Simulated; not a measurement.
# Zn3In2O6: the cost of one run

Program: an electronic-structure code. Level of theory: DFT PBE, scalar-relativistic, plane waves, PAW. These are calculated values, not measurements.

## (1) Starting point

It takes space group R3m (No. 160, trigonal). Conventional cell: a = 3.457 Å, b = 3.457 Å, c = 42.488 Å, α = 90.00°, β = 90.00°, γ = 120.00°. Zn (site symmetry 3m) has 4 O at 1.97 to 2.09 Å in its first shell of neighbours. Zn (site symmetry 3m) has 4 O at 2.00 to 2.06 Å in its first shell of neighbours. Zn (site symmetry 3m) has 4 O at 2.01 to 2.07 Å in its first shell of neighbours. In (site symmetry 3m) is surrounded by 6 O at 2.24 to 2.26 Å. Around In (site symmetry 3m) lie 5 O at 2.00 to 2.24 Å. O (site symmetry 3m) has 3 Zn at 2.09 Å and 1 In at 2.20 Å in its first shell of neighbours. Around O (site symmetry 3m) lie 4 Zn at 2.01 to 2.06 Å. O (site symmetry 3m) has 3 In at 2.00 Å in its first shell of neighbours. Only part of the 11 independent sites is listed.

Coordinates:

```cif
data_structure
_symmetry_space_group_name_H-M 'R3m:H'
_symmetry_Int_Tables_number 160
_cell_length_a 3.4567
_cell_length_b 3.4567
_cell_length_c 42.4880
_cell_angle_alpha 90.000
_cell_angle_beta 90.000
_cell_angle_gamma 120.000
_cell_volume 439.66
loop_
_atom_site_label
_atom_site_type_symbol
_atom_site_symmetry_multiplicity
_atom_site_Wyckoff_symbol
_atom_site_fract_x
_atom_site_fract_y
_atom_site_fract_z
_atom_site_occupancy
Zn1 Zn 3 a 0.66667 0.33333 0.59597 1
Zn2 Zn 3 a 0.33333 0.66667 0.40510 1
Zn3 Zn 3 a 0.66667 0.33333 0.46456 1
In1 In 3 a 0.66667 0.33333 0.33403 1
In2 In 3 a 0.33333 0.66667 0.52983 1
O1 O 3 a 0.33333 0.66667 0.58172 1
O2 O 3 a 0.66667 0.33333 0.41730 1
O3 O 3 a 0.66667 0.33333 0.52748 1
O4 O 3 a 0.33333 0.66667 0.47709 1
O5 O 3 a 0.66667 0.33333 0.64231 1
O6 O 3 a 0.33333 0.66667 0.35799 1
```

The runs take a perfect supercell of 44 atoms; the defect goes to fractional position (0.631, 0.263, 0.788).

## (2) The perfect supercell

input.yaml

```yaml
crystal:
  lattice:
    - [6.913368, 0.0, 0.0]
    - [-3.456684, -5.987154, -1.0e-06]
    - [0.0, 1.995718, -14.162678]
  atoms:
    - { symbol: Zn, position: [0.63132, 0.26264, 0.78792] }
    - { symbol: Zn, position: [0.13132, 0.76264, 0.78792] }
    - { symbol: Zn, position: [0.63132, 0.76264, 0.78792] }
    - { symbol: Zn, position: [0.13132, 0.26264, 0.78792] }
    - { symbol: Zn, position: [0.869218, 0.738436, 0.215308] }
    - { symbol: Zn, position: [0.369218, 0.238436, 0.215308] }
    - { symbol: Zn, position: [0.869218, 0.238436, 0.215308] }
    - { symbol: Zn, position: [0.369218, 0.738436, 0.215308] }
    - { symbol: Zn, position: [0.565613, 0.131226, 0.393678] }
    - { symbol: Zn, position: [0.065613, 0.631226, 0.393678] }
    - { symbol: Zn, position: [0.565613, 0.631226, 0.393678] }
    - { symbol: Zn, position: [0.065613, 0.131226, 0.393678] }
    - { symbol: In, position: [0.500348, 0.000696, 0.002089] }
    - { symbol: In, position: [0.000348, 0.500696, 0.002089] }
    - { symbol: In, position: [0.500348, 0.500696, 0.002089] }
    - { symbol: In, position: [0.000348, 0.000696, 0.002089] }
    - { symbol: In, position: [0.931581, 0.863162, 0.589486] }
    - { symbol: In, position: [0.431581, 0.363162, 0.589486] }
    - { symbol: In, position: [0.931581, 0.363162, 0.589486] }
    - { symbol: In, position: [0.431581, 0.863162, 0.589486] }
    - { symbol: O, position: [0.957526, 0.915052, 0.745157] }
    - { symbol: O, position: [0.457526, 0.415052, 0.745157] }
    - { symbol: O, position: [0.957526, 0.415052, 0.745157] }
    - { symbol: O, position: [0.457526, 0.915052, 0.745157] }
    - { symbol: O, position: [0.541986, 0.083972, 0.251915] }
    - { symbol: O, position: [0.041986, 0.583972, 0.251915] }
    - { symbol: O, position: [0.541986, 0.583972, 0.251915] }
    - { symbol: O, position: [0.041986, 0.083972, 0.251915] }
    - { symbol: O, position: [0.597071, 0.194142, 0.582426] }
    - { symbol: O, position: [0.097071, 0.694142, 0.582426] }
    - { symbol: O, position: [0.597071, 0.694142, 0.582426] }
    - { symbol: O, position: [0.097071, 0.194142, 0.582426] }
    - { symbol: O, position: [0.90521, 0.81042, 0.43126] }
    - { symbol: O, position: [0.40521, 0.31042, 0.43126] }
    - { symbol: O, position: [0.90521, 0.31042, 0.43126] }
    - { symbol: O, position: [0.40521, 0.81042, 0.43126] }
    - { symbol: O, position: [0.654488, 0.308976, 0.926929] }
    - { symbol: O, position: [0.154488, 0.808976, 0.926929] }
    - { symbol: O, position: [0.654488, 0.808976, 0.926929] }
    - { symbol: O, position: [0.154488, 0.308976, 0.926929] }
    - { symbol: O, position: [0.845661, 0.691322, 0.073966] }
    - { symbol: O, position: [0.345661, 0.191322, 0.073966] }
    - { symbol: O, position: [0.845661, 0.191322, 0.073966] }
    - { symbol: O, position: [0.345661, 0.691322, 0.073966] }
basis:
  ecutwfc: 420
  fft_grid_basis: typed
kpoints:
  mp_grid: { grid: [2, 2, 1] }
hamiltonian:
  xc: pbe
  pseudopotentials: { kind: paw }
scf:
  occupations: { method: gaussian, width: 0.05 }
output:
  forces: true
  stress: false
  eigenvalues: true
  bader: false
  write_density: true
  volumetric_format: npy
```

Run with:

```bash
dft run input.yaml --threads 4 --pin off --max-ram 10240MiB --backend cpu --events-out ev --progress --plain --runs-dir out
```

Q: Estimate wall time and peak memory on 4 threads of Arm Neoverse V1, shared host.

About 9.2 s, with a peak of 2.2 GiB.
